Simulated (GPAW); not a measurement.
# FeO2 (P1) in GPAW: single point with PBE

Aim: the single point of FeO2 with PBE.

Everything below comes from runs of GPAW 26.7.0. Logs are shortened: lines on timing, memory, paths and dates and some standing lists are left out, and cuts for length are marked. The log counts tension as positive stress, the text compression.

## 1. The cell of the first run

The typed cell holds 3 atoms: a = 2.991 Å, b = 2.991 Å, c = 4.828 Å, α = 90.00°, β = 90.00°, γ = 120.00°.

The cell comes from a database or a generator and needn't be the stable form of this composition.

## 2. Single point, PBE, collinear spin, ferromagnetic start (atoms moved at random, drawn with an rms of 0.05 Å)

File run.py:

```python
from ase.dft.bandgap import bandgap
from ase.io import read, write
from ase.units import GPa
from gpaw import GPAW, PW

atoms = read('POSCAR')
atoms.set_initial_magnetic_moments([3.0, 0.0, 0.0])

calc = GPAW(mode=PW(800),
            xc='PBE',
            kpts={'size': (10, 10, 6), 'gamma': True},
            occupations={'name': 'fermi-dirac', 'width': 0.05},
            nbands=21,
            convergence={'density': 1e-05, 'energy': 1e-05},
            maxiter=150,
            txt='gpaw.txt')
atoms.calc = calc
energy = atoms.get_potential_energy()
forces = atoms.get_forces()
stress = atoms.get_stress()
calc.write('gs.gpw')
write('result.traj', atoms)
print(f'Energy: {energy:.6f} eV')
print('Forces (eV/A):')
print(forces.round(4))
print('Stress (GPa):', (stress / GPa).round(3))
print('Moments:', calc.get_magnetic_moments().round(3))
print('Fermi level:', round(calc.get_fermi_level(), 4), 'eV')
print(f'Gap: {bandgap(calc)[0]:.4f} eV, direct: {bandgap(calc, direct=True)[0]:.4f} eV')
```

File POSCAR:

```
FeO2
1.0
    2.9913799687      0.0000000000      0.0000000000
   -1.4956899843      2.5906110452      0.0000000000
    0.0000000000      0.0000000000      4.8280900000
Fe O
1 2
Direct
    0.0014900000      0.0104830000      0.5063250000
    0.6575120000      0.3235090000      0.6968680000
    0.3151190000      0.6483250000      0.2863810000
```

Potentials or basis: GPAW PAW data sets (gpaw-data 1.2.1), pw.

The run is started by

```sh
> OMP_NUM_THREADS=1 python run.py
```

gpaw.txt:

```text
__  _  _
 | _ |_)|_||  |
 |__||  | ||/\| - 26.7.0

Input parameters:
  mode=PW(ecut=800.0),
  convergence={'density': 1e-05, 'energy': 1e-05},
  kpts=MonkhorstPack(size=(10, 10, 6), gamma=True),
  maxiter=150,
  nbands=21,
  occupations=Occupations(name='fermi-dirac', width=0.05),
  xc=XC(name='PBE')

Diagonalizing LCAO Hamiltonian
Converting LCAO to pw mode

           O
       Fe
        O

Atoms  # Å, Bohr magnetons
|   | symbol |         x |        y |        z |    initial magnetic moments |
|---|--------|-----------|----------|----------|-----------------------------|
| 0 |     Fe | -0.011222 | 0.027157 | 2.444583 | ( 0.0000,  0.0000,  3.0000) |
| 1 |      O |  1.482999 | 0.838086 | 3.364541 | ( 0.0000,  0.0000,  0.0000) |
| 2 |      O | -0.027053 | 1.679558 | 1.382673 | ( 0.0000,  0.0000,  0.0000) |

Unit cell  # Å
| periodic |         x |        y |        z |  lengths |     angles |
|----------|-----------|----------|----------|----------|------------|
|      yes |  2.991380 | 0.000000 | 0.000000 | 2.991380 |  90.000000 |
|      yes | -1.495690 | 2.590611 | 0.000000 | 2.991380 |  90.000000 |
|      yes |  0.000000 | 0.000000 | 4.828090 | 4.828090 | 120.000000 |

Number of symmetries: 1
Symmetry operations  # r_c * U_cc + t_c -> r_c
|   | kind |            matrix            |
|---|------|------------------------------|
| 0 |  E   |  1, 0, 0,  0, 1, 0,  0, 0, 1 |

BZ-sampling:
  Number of BZ points: 600
  Number of IBZ points: 304

  Monkhorst-Pack size: [10, 10, 6]
  Monkhorst-Pack shift: [0.05, 0.05, 0.08333333333333333]

K-points  # in reciprocal-cell coordinates
|     |                                coordinates |     weight |
|-----|--------------------------------------------|------------|
|   0 | (  0.00000000,   0.00000000,   0.00000000) | 0.00166667 |
|   1 | (  0.00000000,   0.00000000,   0.16666667) | 0.00333333 |
|   2 | (  0.00000000,   0.00000000,   0.33333333) | 0.00333333 |
|   3 | (  0.00000000,   0.00000000,   0.50000000) | 0.00166667 |
|   4 | (  0.00000000,   0.10000000,  -0.33333333) | 0.00333333 |
|   5 | (  0.00000000,   0.10000000,  -0.16666667) | 0.00333333 |
|   6 | (  0.00000000,   0.10000000,   0.00000000) | 0.00333333 |
|   7 | (  0.00000000,   0.10000000,   0.16666667) | 0.00333333 |
|   8 | (  0.00000000,   0.10000000,   0.33333333) | 0.00333333 |
|   9 | (  0.00000000,   0.10000000,   0.50000000) | 0.00333333 |
| ... |                                            |            |
| 303 | (  0.50000000,   0.50000000,   0.50000000) | 0.00166667 |

Plane wave coefficients: 1935
Cutoff: 800.0 eV

Spin-components: 2 (collinear spins)
Bands:           21
Projectors:      16
Spin-degeneracy: 1
Datatype:        complex128

Parallelization:
  kpt:    1
  domain: 1
  band:   1

Density:
  Valence electrons: 20.0
  Components: 2
[... 66 lines left out ...]
  Maximum mixing coefficient: 0.75
  Old densities: 10
  SVD Regularization: 0.005
  Good broyden scale: 1.0
  Trust region scale: 1.0
  Backstep threshold: 4.0
  History deletion threshold: 6.0
  Fourier metric: weight=20.0, sigma=0.015

occupation numbers:
  Fermi-Dirac:
    width: 0.0500  # eV

poisson solver:
  ecut: 6400.0  # eV

xc functional:
  name: PBE with 2 nearest neighbor stencil

convergence criteria:
- Maximum integral of absolute [dens]ity change: 1e-05 electrons / valence electron
- Maximum [total energy] change in last 3 cyles: 1e-05 eV / valence electron
- Maximum integral of absolute [eigenst]ate change: 4e-08 eV^2 / valence electron
maximum number of iterations: 150

SCF iterations
|iter     | |      energy | eigst |  dens |  magmom |
|---------|-|-------------|-------|-------|---------|
|iter:   1| |  -24.750146 | -0.11 |       |  +3.0015|
|iter:   2| |  -23.152800 | -1.84 | -0.63 |  +3.0504|
|iter:   3| |  -22.577503 | -1.36 | -0.74 |  +3.1527|
|iter:   4| |  -22.124380 | -2.19 | -0.85 |  +3.0129|
|iter:   5| |  -22.259738 | -2.55 | -1.16 |  +2.6978|
|iter:   6| |  -22.438506 | -2.02 | -1.18 |  +2.2837|
|iter:   7| |  -22.282390 | -2.45 | -1.21 |  +2.1044|
|iter:   8| |  -22.296458 | -3.56 | -1.85 |  +1.9694|
|iter:   9| |  -22.299341 | -4.41 | -2.11 |  +2.0067|
|iter:  10| |  -22.300351 | -4.70 | -2.44 |  +1.9950|
|iter:  11| |  -22.300383 | -5.68 | -2.99 |  +2.0001|
|iter:  12| |  -22.300396c| -6.28 | -3.40 |  +2.0006|
|iter:  13| |  -22.300399c| -6.51 | -3.62 |  +2.0000|
|iter:  14| |  -22.300399c| -6.77 | -3.86 |  +2.0001|
|iter:  15| |  -22.300396c| -6.33 | -3.92 |  +1.9997|
|iter:  16| |  -22.300393c| -6.51 | -3.91 |  +2.0002|
|iter:  17| |  -22.300394c| -7.36 | -4.11 |  +2.0001|
|iter:  18| |  -22.300393c| -7.84c| -4.07 |  +2.0001|
|iter:  19| |  -22.300391c| -7.52c| -4.51 |  +2.0001|
|iter:  20| |  -22.300391c| -7.69c| -4.66 |  +2.0000|
|iter:  21| |  -22.300392c| -8.28c| -4.93 |  +2.0000|
|iter:  22| |  -22.300392c| -8.19c| -5.06c|  +2.0000|

Converged in 22 steps
Energy contributions relative to reference atoms: (reference = -38701.159202)

Energy contributions:
  Kinetic:          -1.034664
  Coulomb:          -4.505499
  Zero:              0.613360
  External:          0.000000
  Xc:              -17.357161
  Entropy:          -0.032855
  Spinorbit:         0.000000
  ----------------------------
  Free energy:     -22.316819
  Extrapolated:    -22.300392

dipole moment: (-3.873780, -6.278668, 0.030179)  # |e|*Ang

Total magnetic moment: (0.000000, 0.000000, 1.999994)

Local magnetic moments
|        x |        y |        z |
|----------|----------|----------|
| 0.000000 | 0.000000 | 1.877972 |  # Fe   0
| 0.000000 | 0.000000 | 0.042037 |  # O    1
| 0.000000 | 0.000000 | 0.003679 |  # O    2

Fermi level: 2.841
Eigenvalues  # (at kpt = [0.000, 0.000, 0.000])
| band index |      eig [eV] | occ [0-1] |      eig [eV] | occ [0-1] |
|------------|---------------|-----------|---------------|-----------|
|          0 |       -16.269 |     1.000 |       -16.185 |     1.000 |
|        ... |               |           |               |           |
|          3 |        -2.644 |     1.000 |        -1.993 |     1.000 |
|          4 |        -2.614 |     1.000 |        -1.947 |     1.000 |
|          5 |         0.130 |     1.000 |         1.082 |     1.000 |
|          6 |         0.188 |     1.000 |         1.254 |     1.000 |
|          7 |         1.270 |     1.000 |         1.583 |     1.000 |
|          8 |         1.313 |     1.000 |         2.357 |     1.000 |
|          9 |         1.482 |     1.000 |         2.445 |     1.000 |
|         10 |         1.788 |     1.000 |         3.674 |     0.000 |
|         11 |         4.310 |     0.000 |         5.218 |     0.000 |
|         12 |         4.375 |     0.000 |         5.268 |     0.000 |
|         13 |         8.599 |     0.000 |         8.859 |     0.000 |
|         14 |        12.236 |     0.000 |        12.519 |     0.000 |
|         15 |        15.769 |     0.000 |        16.022 |     0.000 |
|         16 |        20.309 |     0.000 |        20.811 |     0.000 |
|         17 |        20.441 |     0.000 |        20.945 |     0.000 |
|        ... |               |           |               |           |
|         20 |        24.581 |     0.000 |        25.006 |     0.000 |

No gap
No difference between direct/indirect transitions

Forces  # eV/Ang
|        x |        y |        z |
|----------|----------|----------|
|  0.00654 | -0.13114 | -1.23600 |  # Fe   0
| -0.04294 |  0.04316 | -0.69686 |  # O    1
|  0.03634 |  0.08794 |  1.93417 |  # O    2

Stress tensor  # eV/Ang^3
|         x |         y |        z |
|-----------|-----------|----------|
|  0.141823 | -0.000975 | 0.002057 |
| -0.000975 |  0.145283 | 0.001321 |
|  0.002057 |  0.001321 | 0.070023 |

# Writing to gs.gpw (mode='')
```

stdout:

```text
Energy: -22.300392 eV
Forces (eV/A):
[[ 0.0065 -0.1311 -1.236 ]
 [-0.0429  0.0432 -0.6969]
 [ 0.0363  0.0879  1.9342]]
Stress (GPa): [22.723 23.277 11.219  0.212  0.33  -0.156]
Moments: [1.878 0.042 0.004]
Fermi level: 2.8415 eV
Gap: 0.0000 eV, direct: 0.0000 eV
```

It took 14 min on 1 thread of Intel Xeon Platinum 8488C (Sapphire Rapids), shared host; peak memory 0.71 GiB.

What came out:

```yaml
Free_energy: -22.3168 eV
Pressure: -19.1 GPa
Largest_force: 1.937 eV/Å
Band_gap_on_the_k_mesh: none (metal or under the smearing width)
Net_moment: 2.00 μB per cell
Site_moments: Fe +1.88; O +0.04, +0.00 μB
```

Forces in eV/Å, atoms in the order of the input:
```
Fe   0.007 -0.131 -1.236
O   -0.043  0.043 -0.697
O    0.036  0.088  1.934
```

Caveat: a cell with one magnetic atom can't hold antiferromagnetic order, which such compounds often take; semilocal functionals often make such compounds metallic where correlation or magnetic order opens a gap, which also shifts bond lengths.
